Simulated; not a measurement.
# SiAs (quartet): one geometry, many settings

Aim: run SiAs (quartet) at one geometry under a spread of methods and options, and see what each costs and gives.

The runs use an electronic-structure code, Gaussian basis; the settings change from run to run.

20 further runs of the same task are left out: 10 that didn't finish, 10 set aside as unsound or not needed. Runs told in other sessions of the task aren't counted.

### Step 1. The system

The geometry is a PBE0/def2-TZVP stationary point (not a proven minimum). No spin-orbit coupling is included. The filled d shell of As may be among the frozen orbitals whatever the setting's name suggests.

2 atoms, charge 0, spin multiplicity 4.

Atoms are counted from 1 here; the program's logs count them from 0.

Bond lengths: Si1–As2 2.454 Å.

### Step 2. HF (UHF)/def2-SVPD

File in.yaml:

```yaml
crystal:
  periodic: [false, false, false]
  atoms:
    - {symbol: Si, position_ang: [0.000000, 0.000000, 0.000000]}
    - {symbol: As, position_ang: [0.000000, 0.000000, 2.453600]}
basis:
  gaussian: {orbitals: def2-SVPD}
magnetization: {spin_polarized: true, initial_magnetization: 3}
hamiltonian: {xc: hf}
scf: {lower_state_search: off}
output: {orbitals: {seedname: orbitals}}
```

On the command line:

```bash
dft run in.yaml --threads 1 --pin off --events-out ev --progress --plain --max-ram 2393MiB
```

The program printed:

```text
Functional definition: HF
  name "HF"
  cite "Fock, Z. Phys. 61, 126 (1930) doi:10.1007/BF01340294"
  parent pbe
  exchange = exact_x
  correlation = 0
these checks for a lower state are left out or cut short: stability, starts, cluster_reference, orbital_swaps, neighbouring_geometries, increment
590 factors; integrals over basis functions are off by at most 8.3e-4 eV
mean field evaluation 1: about -68645.2658 eV, gradient 6.0e0 eV
mean field evaluation 2: about -68645.2712 eV, gradient 6.0e0 eV
mean field evaluation 4: about -68645.8636 eV, gradient 8.7e-1 eV
mean field evaluation 8: about -68645.8874 eV, gradient 7.0e-2 eV
mean field evaluation 16: about -68645.8877 eV, gradient 2.3e-6 eV
mean field -68645.88765055 eV, -2522.6898413038 hartree, gradient 2.3e-6 eV, S^2 3.792886; 0 other end points of the search recorded, 0 dependent functions left out
reference -68645.88765055 eV, -2522.6898413038 hartree; 25, 22 occupied and 37, 40 virtual orbitals, 590 factors
Total energy: -68645.88765055 eV, -2522.6898413038 hartree
Checks for a lower state left out: stability, starts, cluster_reference, orbital_swaps, neighbouring_geometries, increment
```

Run time: 0.66 s. Hardware: 1 thread of Intel Xeon at 2.80GHz, shared host.

From the report: ⟨S²⟩ of the determinant 3.793 (pure quartet: 3.75).

### Step 3. CASSCF(3,4)/def2-SVP

File in.yaml:

```yaml
crystal:
  periodic: [false, false, false]
  atoms:
    - {symbol: Si, position_ang: [0.000000, 0.000000, 0.000000]}
    - {symbol: As, position_ang: [0.000000, 0.000000, 2.453600]}
basis:
  gaussian: {orbitals: def2-SVP}
magnetization: {spin_polarized: false, initial_magnetization: 3}
correlation: {active_space: {window: {electrons: 3, orbitals: 4}}}
scf: {lower_state_search: off}
output: {forces: true}
```

Launched as before.

The program printed:

```text
Functional definition: HF
  name "HF"
  cite "Fock, Z. Phys. 61, 126 (1930) doi:10.1007/BF01340294"
  parent pbe
  exchange = exact_x
  correlation = 0
these checks for a lower state are left out or cut short: stability, starts, cluster_reference, orbital_swaps, neighbouring_geometries, increment
482 factors; integrals over basis functions are off by at most 1.1e-3 eV
mean field evaluation 1: about -68645.1452 eV, gradient 5.9e0 eV
mean field evaluation 2: about -68645.1562 eV, gradient 6.0e0 eV
mean field evaluation 4: about -68645.5475 eV, gradient 1.1e0 eV
mean field evaluation 8: about -68645.5602 eV, gradient 1.4e-1 eV
mean field -68645.56060370 eV, -2522.6778225536 hartree, gradient 1.6e-6 eV, S^2 3.750000; 0 other end points of the search recorded, 0 dependent functions left out
reference -68645.56060370 eV, -2522.6778225536 hartree; 25, 22 occupied and 25, 28 virtual orbitals, 482 factors
state -68645.56060370 eV, -2522.6778225537 hartree
the calculation of the forces begins
Total energy: -68645.56060370 eV, -2522.6778225537 hartree
Atom 0 at     0.000000     0.000000     0.000000 Å, force     0.000000    -0.000000    -0.134893 eV/Å
Atom 1 at     0.000000     0.000000     2.453600 Å, force    -0.000000     0.000000     0.134893 eV/Å
Dipole moment:    -0.000000    -0.000000    -0.067641 e Å
Checks for a lower state left out: stability, starts, cluster_reference, orbital_swaps, neighbouring_geometries, increment
```

Run time: 2.5 s. Hardware: 1 thread of Intel Xeon at 2.80GHz, shared host.

From the report: 4 determinants; active occupations 1.00, 1.00, 1.00, 0.00. With so small a space the active step adds no correlation: the energy is the mean field's.

### Step 4. BCCD on UHF/6-31G

File in.yaml:

```yaml
crystal:
  periodic: [false, false, false]
  atoms:
    - {symbol: Si, position_ang: [0.000000, 0.000000, 0.000000]}
    - {symbol: As, position_ang: [0.000000, 0.000000, 2.453600]}
basis:
  gaussian: {orbitals: 6-31G}
magnetization: {spin_polarized: true, initial_magnetization: 3}
hamiltonian: {pseudopotentials: {relativity: none}}
correlation: {method: bccd, electrons: all}
scf: {lower_state_search: off}
```

Same command.

The program printed:

```text
Functional definition: HF
  name "HF"
  cite "Fock, Z. Phys. 61, 126 (1930) doi:10.1007/BF01340294"
  parent pbe
  exchange = exact_x
  correlation = 0
these checks for a lower state are left out or cut short: stability, starts, cluster_reference, orbital_swaps, neighbouring_geometries, increment
390 factors; integrals over basis functions are off by at most 4.5e-4 eV
mean field evaluation 1: about -68645.1743 eV, gradient 4.7e0 eV
mean field evaluation 2: about -68645.1958 eV, gradient 4.8e0 eV
mean field evaluation 4: about -68645.5229 eV, gradient 5.9e-1 eV
mean field evaluation 8: about -68645.5427 eV, gradient 7.6e-2 eV
mean field evaluation 16: about -68645.5432 eV, gradient 2.1e-6 eV
mean field -68645.54316322 eV, -2522.6771816281 hartree, gradient 2.1e-6 eV, S^2 3.768348; 0 other end points of the search recorded, 0 dependent functions left out
reference -68645.54316322 eV, -2522.6771816281 hartree; 25, 22 occupied and 17, 20 virtual orbitals, 390 factors
second order -6.96860758 eV of doubles, -0.00000000 eV of singles
cycle   1  -6.65020882 eV  change    3.2e-1 eV  update   7.3e-2
cycle   2  -6.95709917 eV  change   -3.1e-1 eV  update   3.3e-2
cycle   3  -6.96222467 eV  change   -5.1e-3 eV  update   1.8e-2
cycle   4  -6.94415484 eV  change    1.8e-2 eV  update   8.8e-3
cycle   5  -6.95747377 eV  change   -1.3e-2 eV  update   4.2e-3
cycle   6  -6.95335549 eV  change    4.1e-3 eV  update   1.7e-3
cycle   7  -6.95363365 eV  change   -2.8e-4 eV  update   5.9e-4
cycle   8  -6.95409118 eV  change   -4.6e-4 eV  update   2.9e-4
cycle   9  -6.95415532 eV  change   -6.4e-5 eV  update   1.4e-4
cycle  10  -6.95421229 eV  change   -5.7e-5 eV  update   5.7e-5
Total energy: -68652.49737552 eV, -2522.9327442162 hartree
Checks for a lower state left out: stability, starts, cluster_reference, orbital_swaps, neighbouring_geometries, increment
```

Run time: 2.3 s. Hardware: 1 thread of Intel Xeon at 2.80GHz, shared host.

From the report: ⟨S²⟩ of the determinant 3.768 (pure quartet: 3.75); correlation -6.9542 eV; largest double amplitude 0.10.

### Step 5. CCSD(T) on UHF/def2-mTZVP

File in.yaml:

```yaml
crystal:
  periodic: [false, false, false]
  atoms:
    - {symbol: Si, position_ang: [0.000000, 0.000000, 0.000000]}
    - {symbol: As, position_ang: [0.000000, 0.000000, 2.453600]}
basis:
  gaussian: {orbitals: def2-mTZVP}
magnetization: {spin_polarized: true, initial_magnetization: 3}
correlation: {method: ccsd_t, electrons: outside_noble_gas}
```

Launched as before.

The program printed:

```text
Functional definition: HF
  name "HF"
  cite "Fock, Z. Phys. 61, 126 (1930) doi:10.1007/BF01340294"
  parent pbe
  exchange = exact_x
  correlation = 0
554 factors; integrals over basis functions are off by at most 7.9e-4 eV
mean field evaluation 1: about -68655.2531 eV, gradient 6.0e0 eV
mean field evaluation 2: about -68655.2536 eV, gradient 6.0e0 eV
mean field evaluation 4: about -68655.7880 eV, gradient 8.0e-1 eV
mean field evaluation 8: about -68655.8097 eV, gradient 4.4e-3 eV
mean field evaluation 16: about -68655.8088 eV, gradient 7.5e-2 eV
mean field evaluation 32: about -68655.8097 eV, gradient 3.4e-6 eV
mean field evaluation 64: about -68655.7857 eV, gradient 3.4e-1 eV
mean field evaluation 96: about -68655.0648 eV, gradient 6.8e-3 eV
mean field evaluation 128: about -68655.0853 eV, gradient 2.7e-3 eV
mean field evaluation 160: about -68655.0648 eV, gradient 2.6e-2 eV
mean field evaluation 192: about -68654.4148 eV, gradient 1.2e-2 eV
mean field evaluation 224: about -68651.6704 eV, gradient 9.4e0 eV
mean field evaluation 256: about -68652.4064 eV, gradient 1.4e0 eV
mean field evaluation 288: about -68655.8096 eV, gradient 1.1e-2 eV
mean field evaluation 320: about -68654.8823 eV, gradient 3.1e-2 eV
mean field evaluation 352: about -68654.4148 eV, gradient 3.6e-3 eV
mean field evaluation 384: about -68651.4152 eV, gradient 1.1e1 eV
mean field evaluation 416: about -68654.1040 eV, gradient 5.3e0 eV
mean field evaluation 448: about -68655.8097 eV, gradient 1.7e-3 eV
mean field evaluation 480: about -68651.6350 eV, gradient 2.7e0 eV
mean field evaluation 512: about -68652.3499 eV, gradient 1.2e1 eV
mean field evaluation 544: about -68655.0853 eV, gradient 1.4e-2 eV
mean field evaluation 576: about -68655.0853 eV, gradient 2.9e-3 eV
mean field evaluation 608: about -68654.4148 eV, gradient 1.5e-3 eV
mean field evaluation 640: about -68654.3520 eV, gradient 4.5e-1 eV
mean field evaluation 672: about -68654.2858 eV, gradient 1.4e0 eV
mean field evaluation 704: about -68651.5297 eV, gradient 3.4e0 eV
mean field -68655.80965236 eV, -2523.0544681451 hartree, gradient 3.6e-6 eV, S^2 3.780458; 18 other end points of the search recorded, 0 dependent functions left out
determinant -68655.80965236 eV, -2523.0544681451 hartree, with singles and doubles -68659.87390009 eV, -2523.2038264943 hartree
determinant -68655.08534270 eV, -2523.0278502561 hartree, with singles and doubles -68659.28238706 eV, -2523.1820887912 hartree
determinant -68655.06481810 eV, -2523.0270959909 hartree, with singles and doubles -68659.35086350 eV, -2523.1846052542 hartree
determinant -68654.88219345 eV, -2523.0203846587 hartree, with singles and doubles -68659.38971394 eV, -2523.1860329814 hartree
determinant -68654.41484524 eV, -2523.0032099287 hartree, with singles and doubles -68658.84847638 eV, -2523.1661428679 hartree
determinant -68653.94190168 eV, -2522.9858295735 hartree, with singles and doubles -68657.68259808 eV, -2523.1232976307 hartree
determinant -68652.45414449 eV, -2522.9311555053 hartree, with singles and doubles -68657.27402269 eV, -2523.1082827620 hartree
determinant -68652.35992608 eV, -2522.9276930427 hartree, with singles and doubles -68657.20141260 eV, -2523.1056143903 hartree
determinant -68655.80965236 eV, -2523.0544681451 hartree, with singles and doubles -68659.86678532 eV, -2523.2035650312 hartree
determinant -68655.06481810 eV, -2523.0270959909 hartree, with singles and doubles -68659.38395662 eV, -2523.1858214037 hartree
determinant -68654.88219345 eV, -2523.0203846587 hartree, with singles and doubles -68659.38717525 eV, -2523.1859396862 hartree
19 core orbitals not correlated: weight in the atoms' cores, before any rotation towards them, 1.000 or more for the frozen orbitals, at most 0.000 for the correlated occupied ones
reference -68655.80965236 eV, -2523.0544681451 hartree; 6, 3 occupied and 33, 36 virtual orbitals, 554 factors
second order -3.22062199 eV of doubles, -0.00000000 eV of singles
cycle   1  -4.05713322 eV  change   -2.7e-7 eV  update   1.5e-6
perturbative correction -0.13506528 eV, -0.0049635576 hartree
Total energy: -68660.00185087 eV, -2523.2085285985 hartree
```

It took 20 s on 1 thread of Intel Xeon at 2.80GHz, shared host.

From the report: ⟨S²⟩ of the determinant 3.780 (pure quartet: 3.75); correlation -4.1922 eV; T1 0.022; largest double amplitude 0.08.

(Continued in part 2 of 2.)
